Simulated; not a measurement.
# C2H6ClSi radical: a spread of methods and bases

Aim: run C2H6ClSi radical under a spread of inputs, and see what each costs and gives.

Program: an electronic-structure code, Gaussian basis. Level of theory: the settings change from run to run. These are calculated values, not measurements.

### 1 The molecule

The geometry comes from an earlier relaxation with PBE0-D4 in a triple-zeta def2 set; it is a stationary point, not always the lowest conformer.

SMILES `[CH2]C[SiH2]Cl`, 10 atoms, charge 0, spin multiplicity 2.

Atoms are counted from 1 here; the program's logs count them from 0.

Bond lengths: C1–C2 1.472 Å, C1–H5 1.082 Å, C1–H6 1.082 Å, C2–Si3 1.883 Å, C2–H7 1.094 Å, C2–H8 1.094 Å, Si3–Cl4 2.066 Å, Si3–H9 1.482 Å, Si3–H10 1.482 Å. Angles: C2–C1–H5 120.9°, C2–C1–H6 120.9°, H5–C1–H6 117.9°, C1–C2–Si3 106.5°, C1–C2–H7 112.9°, C1–C2–H8 112.9°, Si3–C2–H7 108.0°, Si3–C2–H8 108.0°, H7–C2–H8 108.4°, C2–Si3–Cl4 111.1°, C2–Si3–H9 110.1°, C2–Si3–H10 110.1°, Cl4–Si3–H9 107.6°, Cl4–Si3–H10 107.6°, H9–Si3–H10 110.2°.

### 2 RPBE/6-31G*

This run has charge +1, multiplicity 1, coordinates scaled by 0.96, the search for lower states set to full.

in.yaml

```yaml
crystal:
  periodic: [false, false, false]
  atoms:
    - {symbol: C, position_ang: [-1.116128, 0.888701, 0.358928]}
    - {symbol: C, position_ang: [-0.642063, -0.241624, -0.343656]}
    - {symbol: Si, position_ang: [1.123295, -0.372286, 0.024328]}
    - {symbol: Cl, position_ang: [1.933510, -1.929149, -0.900404]}
    - {symbol: H, position_ang: [-1.059886, 1.838028, -0.058847]}
    - {symbol: H, position_ang: [-1.429023, 0.809807, 1.346238]}
    - {symbol: H, position_ang: [-0.750143, -0.150257, -1.384199]}
    - {symbol: H, position_ang: [-1.103412, -1.134506, -0.039237]}
    - {symbol: H, position_ang: [1.319868, -0.552256, 1.421374]}
    - {symbol: H, position_ang: [1.803660, 0.794294, -0.421742]}
basis:
  gaussian: {orbitals: "6-31G*"}
total_charge: 1
hamiltonian: {xc: {name: RPBE}}
scf: {lower_state_search: full}
```

Started as:

```
dft run in.yaml --threads 4 --pin off --events-out ev --progress --plain --max-ram 10444MiB
```

Log:

```text
Functional definition: RPBE
  name "RPBE"
  cite "Hammer, Hansen & Nørskov, Phys. Rev. B 59, 7413 (1999) doi:10.1103/PhysRevB.59.7413"
  cite "Perdew, Burke & Ernzerhof, Phys. Rev. Lett. 77, 3865 (1996) doi:10.1103/PhysRevLett.77.3865"
  parameter kappa = 0.804
  parameter beta = 0.06672455060314922
  exchange = rpbe_x(kappa = kappa, mu = beta*pi^2/3)
  correlation = pbe_c(beta = beta)
1031 factors; their error is unknown
mean field evaluation 1: about -22552.8439 eV, gradient 5.6e1 eV
mean field evaluation 2: about -22543.5985 eV, gradient 7.7e1 eV
mean field evaluation 4: about -22560.6051 eV, gradient 6.3e0 eV
mean field evaluation 8: about -22560.7231 eV, gradient 1.7e-1 eV
mean field evaluation 16: about -22560.6472 eV, gradient 8.5e-5 eV
mean field -22560.64723641 eV, -829.0884937821 hartree, gradient 1.1e-5 eV, S^2 0.000000; 1 other end points of the search recorded, 0 dependent functions left out
reference -22560.64726774 eV, -829.0884949336 hartree; 24, 24 occupied and 56, 56 virtual orbitals, 1031 factors
Total energy: -22560.64726774 eV, -829.0884949336 hartree
```

Wall time 0.35 s (4 threads of AMD EPYC 9R45, shared host).

### 3 revPBE0/def2-TZVPP

Set apart from the defaults: charge +1, multiplicity 1, atoms shaken by 0.08 Å, D3(BJ) with three-body dispersion.

in.yaml

```yaml
crystal:
  periodic: [false, false, false]
  atoms:
    - {symbol: C, position_ang: [-1.208956, 0.910196, 0.326564]}
    - {symbol: C, position_ang: [-0.765514, -0.182228, -0.312262]}
    - {symbol: Si, position_ang: [1.141887, -0.273873, -0.025028]}
    - {symbol: Cl, position_ang: [2.127674, -2.053992, -0.812572]}
    - {symbol: H, position_ang: [-1.164208, 1.935841, -0.117632]}
    - {symbol: H, position_ang: [-1.621345, 0.723024, 1.537859]}
    - {symbol: H, position_ang: [-0.750345, -0.173733, -1.313369]}
    - {symbol: H, position_ang: [-1.199475, -1.225735, -0.114413]}
    - {symbol: H, position_ang: [1.448334, -0.546392, 1.344836]}
    - {symbol: H, position_ang: [1.918113, 1.004259, -0.445738]}
basis:
  gaussian: {orbitals: def2-TZVPP}
total_charge: 1
hamiltonian: {xc: {name: revPBE0}, dispersion: d3bjatm}
```

Launched as before.

Log, shortened:

```text
Functional definition: revPBE0
  name "revPBE0"
  cite "Zhang & Yang, Phys. Rev. Lett. 80, 890 (1998) doi:10.1103/PhysRevLett.80.890"
  cite "Adamo & Barone, J. Chem. Phys. 110, 6158 (1999) doi:10.1063/1.478522"
  cite "Perdew, Burke & Ernzerhof, Phys. Rev. Lett. 77, 3865 (1996) doi:10.1103/PhysRevLett.77.3865"
[...]
1330 factors; their error is unknown
[...]
mean field -22559.94705758 eV, -829.0627626849 hartree, gradient 7.3e-5 eV, S^2 0.000000; 0 other end points of the search recorded, 0 dependent functions left out
reference -22559.94709857 eV, -829.0627641910 hartree; 24, 24 occupied and 206, 206 virtual orbitals, 1330 factors
Total energy: -22560.42216579 eV, -829.0802225893 hartree
```

It took 0.95 s on 4 threads of AMD EPYC 9R45, shared host.

### 4 BHLYP/6-31++G**

Set apart from the defaults: charge -1, multiplicity 1, high accuracy.

in.yaml

```yaml
crystal:
  periodic: [false, false, false]
  atoms:
    - {symbol: C, position_ang: [-1.162633, 0.925730, 0.373884]}
    - {symbol: C, position_ang: [-0.668816, -0.251692, -0.357975]}
    - {symbol: Si, position_ang: [1.170099, -0.387798, 0.025342]}
    - {symbol: Cl, position_ang: [2.014073, -2.009530, -0.937920]}
    - {symbol: H, position_ang: [-1.104048, 1.914613, -0.061299]}
    - {symbol: H, position_ang: [-1.488566, 0.843549, 1.402331]}
    - {symbol: H, position_ang: [-0.781399, -0.156518, -1.441874]}
    - {symbol: H, position_ang: [-1.149387, -1.181777, -0.040872]}
    - {symbol: H, position_ang: [1.374863, -0.575267, 1.480598]}
    - {symbol: H, position_ang: [1.878812, 0.827390, -0.439315]}
basis:
  gaussian: {orbitals: "6-31++G**"}
total_charge: -1
hamiltonian: {xc: {name: BHLYP}}
accuracy: high
```

The command is unchanged.

Log:

```text
Functional definition: BHLYP
  name "BHLYP"
  cite "Becke, J. Chem. Phys. 98, 1372 (1993) doi:10.1063/1.464304"
  cite "Becke, Phys. Rev. A 38, 3098 (1988) doi:10.1103/PhysRevA.38.3098"
  cite "Lee, Yang & Parr, Phys. Rev. B 37, 785 (1988) doi:10.1103/PhysRevB.37.785"
  parameter a = 0.5
  exchange = (1 - a)*b88_x + a*exact_x
  correlation = lyp_c
2585 factors; integrals over basis functions are off by at most 4.0e-9 eV
mean field evaluation 1: about -22563.0564 eV, gradient 4.9e1 eV
mean field evaluation 2: about -22538.1230 eV, gradient 8.3e1 eV
mean field evaluation 4: about -22569.6772 eV, gradient 4.8e0 eV
mean field evaluation 8: about -22570.0219 eV, gradient 1.2e0 eV
mean field evaluation 16: about -22570.0263 eV, gradient 1.5e-3 eV
mean field evaluation 32: about -22570.0263 eV, gradient 5.1e-8 eV
mean field -22570.02634606 eV, -829.4331697042 hartree, gradient 5.1e-8 eV, S^2 0.000000; 0 other end points of the search recorded, 0 dependent functions left out
reference -22570.02637254 eV, -829.4331706776 hartree; 25, 25 occupied and 95, 95 virtual orbitals, 2585 factors
Total energy: -22570.02637254 eV, -829.4331706776 hartree
```

It took 2.4 s on 4 threads of AMD EPYC 9R45, shared host.

### 5 BLYP/def2-SVPD

Set apart from the defaults: restricted open-shell orbitals, a point charge of 1.00 e beside it.

in.yaml: that of step 4 with these lines changed.

```diff
@@ -14,5 +14,5 @@
 basis:
-  gaussian: {orbitals: "6-31++G**"}
-total_charge: -1
-hamiltonian: {xc: {name: BHLYP}}
-accuracy: high
+  gaussian: {orbitals: def2-SVPD, point_charges: [{charge: 1.00, position_ang: [6.386, -0.741, 0.314]}]}
+magnetization: {spin_polarized: false, initial_magnetization: 1}
+hamiltonian: {xc: {name: BLYP}}
+output: {forces: true}
```

Launched as before.

Log, shortened:

```text
Functional definition: BLYP
  name "BLYP"
  cite "Becke, Phys. Rev. A 38, 3098 (1988) doi:10.1103/PhysRevA.38.3098"
  cite "Lee, Yang & Parr, Phys. Rev. B 37, 785 (1988) doi:10.1103/PhysRevB.37.785"
[...]
1226 factors; their error is unknown
[...]
mean field -22562.68139197 eV, -829.1632476203 hartree, gradient 2.6e-5 eV, S^2 0.750000; 0 other end points of the search recorded, 0 dependent functions left out
[...]
reference -22562.68176940 eV, -829.1632614906 hartree; 25, 24 occupied and 114, 115 virtual orbitals, 1226 factors
Total energy: -22562.68176940 eV, -829.1632614906 hartree
Atom 0 at    -1.162633     0.925730     0.373884 Å, force     0.026988     0.011367     0.016569 eV/Å
Atom 1 at    -0.668816    -0.251692    -0.357975 Å, force    -0.092751     0.046658    -0.013087 eV/Å
Atom 2 at     1.170099    -0.387798     0.025342 Å, force    -0.498322     0.732346     0.491255 eV/Å
Atom 3 at     2.014073    -2.009530    -0.937920 Å, force     0.777614    -0.967430    -0.539948 eV/Å
Atom 4 at    -1.104048     1.914613    -0.061299 Å, force    -0.018903     0.453678    -0.208265 eV/Å
Atom 5 at    -1.488566     0.843549     1.402331 Å, force    -0.192392    -0.034563     0.458381 eV/Å
Atom 6 at    -0.781399    -0.156518    -1.441874 Å, force    -0.051692     0.050544    -0.484824 eV/Å
Atom 7 at    -1.149387    -1.181777    -0.040872 Å, force    -0.208200    -0.414977     0.152537 eV/Å
Atom 8 at     1.374863    -0.575267     1.480598 Å, force     0.128656    -0.035768     0.237397 eV/Å
Atom 9 at     1.878812     0.827390    -0.439315 Å, force     0.222329     0.199485    -0.072655 eV/Å
Dipole moment:    -0.598746     0.254955     0.071795 e Å
```

It took 1.2 s on 4 threads of AMD EPYC 9R45, shared host.

Largest force 1.354 eV/Å, dipole 3.14 D.

### 6 r2SCAN0/def2-TZVPP

Set apart from the defaults: restricted open-shell orbitals, density fitting with cc-pVTZ-jkfit, a point charge of 2.00 e beside it, D3(BJ) dispersion, relativity set to none.

in.yaml: that of step 5 with these lines changed.

```diff
@@ -14,5 +14,5 @@
 basis:
-  gaussian: {orbitals: def2-SVPD, point_charges: [{charge: 1.00, position_ang: [6.386, -0.741, 0.314]}]}
+  gaussian: {orbitals: def2-TZVPP, fitting: {mean_field: cc-pVTZ-jkfit}, point_charges: [{charge: 2.00, position_ang: [5.464, 0.979, 0.376]}]}
 magnetization: {spin_polarized: false, initial_magnetization: 1}
-hamiltonian: {xc: {name: BLYP}}
+hamiltonian: {xc: {name: r2SCAN0}, dispersion: d3bj, pseudopotentials: {relativity: none}}
 output: {forces: true}
```

Launched as before.

Log, shortened:

```text
Warning: the engine holds no damping parameters fitted to this dispersion correction and functional, so the run takes those fitted to r2scan0 beside the three-body term, which d3bj leaves out (hamiltonian.dispersion, under Limitations)
Functional definition: r2SCAN0
  name "r2SCAN0"
  cite "Bursch, Neugebauer, Ehlert & Grimme, J. Chem. Phys. 156, 134105 (2022) doi:10.1063/5.0086040"
  cite "Furness, Kaplan, Ning, Perdew & Sun, J. Phys. Chem. Lett. 11, 8208 (2020) doi:10.1021/acs.jpclett.0c02405"
  cite "Furness, Kaplan, Ning, Perdew & Sun, J. Phys. Chem. Lett. 11, 9248 (2020) doi:10.1021/acs.jpclett.0c03077"
  parent r2scan
[...]
580 factors; integrals over basis functions are off by at most 1.4e0 eV
[...]
mean field -22570.89327011 eV, -829.4650285756 hartree, gradient 5.7e-5 eV, S^2 0.750000; 0 other end points of the search recorded, 0 dependent functions left out
[...]
reference -22570.89328137 eV, -829.4650289894 hartree; 25, 24 occupied and 205, 206 virtual orbitals, 580 factors
Total energy: -22570.96677988 eV, -829.4677300098 hartree
Atom 0 at    -1.162633     0.925730     0.373884 Å, force     0.125825     0.270813     0.244304 eV/Å
Atom 1 at    -0.668816    -0.251692    -0.357975 Å, force     0.296217     0.051534    -0.119498 eV/Å
Atom 2 at     1.170099    -0.387798     0.025342 Å, force    -1.277140    -0.643279    -0.022358 eV/Å
Atom 3 at     2.014073    -2.009530    -0.937920 Å, force     0.386958     0.269494     0.115217 eV/Å
Atom 4 at    -1.104048     1.914613    -0.061299 Å, force    -0.082231    -0.200034     0.037091 eV/Å
Atom 5 at    -1.488566     0.843549     1.402331 Å, force     0.000638    -0.013060    -0.223185 eV/Å
Atom 6 at    -0.781399    -0.156518    -1.441874 Å, force    -0.004986    -0.038440     0.163342 eV/Å
Atom 7 at    -1.149387    -1.181777    -0.040872 Å, force     0.151722     0.109549    -0.041256 eV/Å
Atom 8 at     1.374863    -0.575267     1.480598 Å, force     0.283753     0.135851    -0.075357 eV/Å
Atom 9 at     1.878812     0.827390    -0.439315 Å, force     0.503223     0.218993     0.020667 eV/Å
Dipole moment:    -0.920539     0.042848     0.028229 e Å
```

Run time: 2.4 s. Hardware: 4 threads of AMD EPYC 9R45, shared host.

Largest force 1.430 eV/Å, dipole 4.43 D.

(Continued in part 2 of 2.)
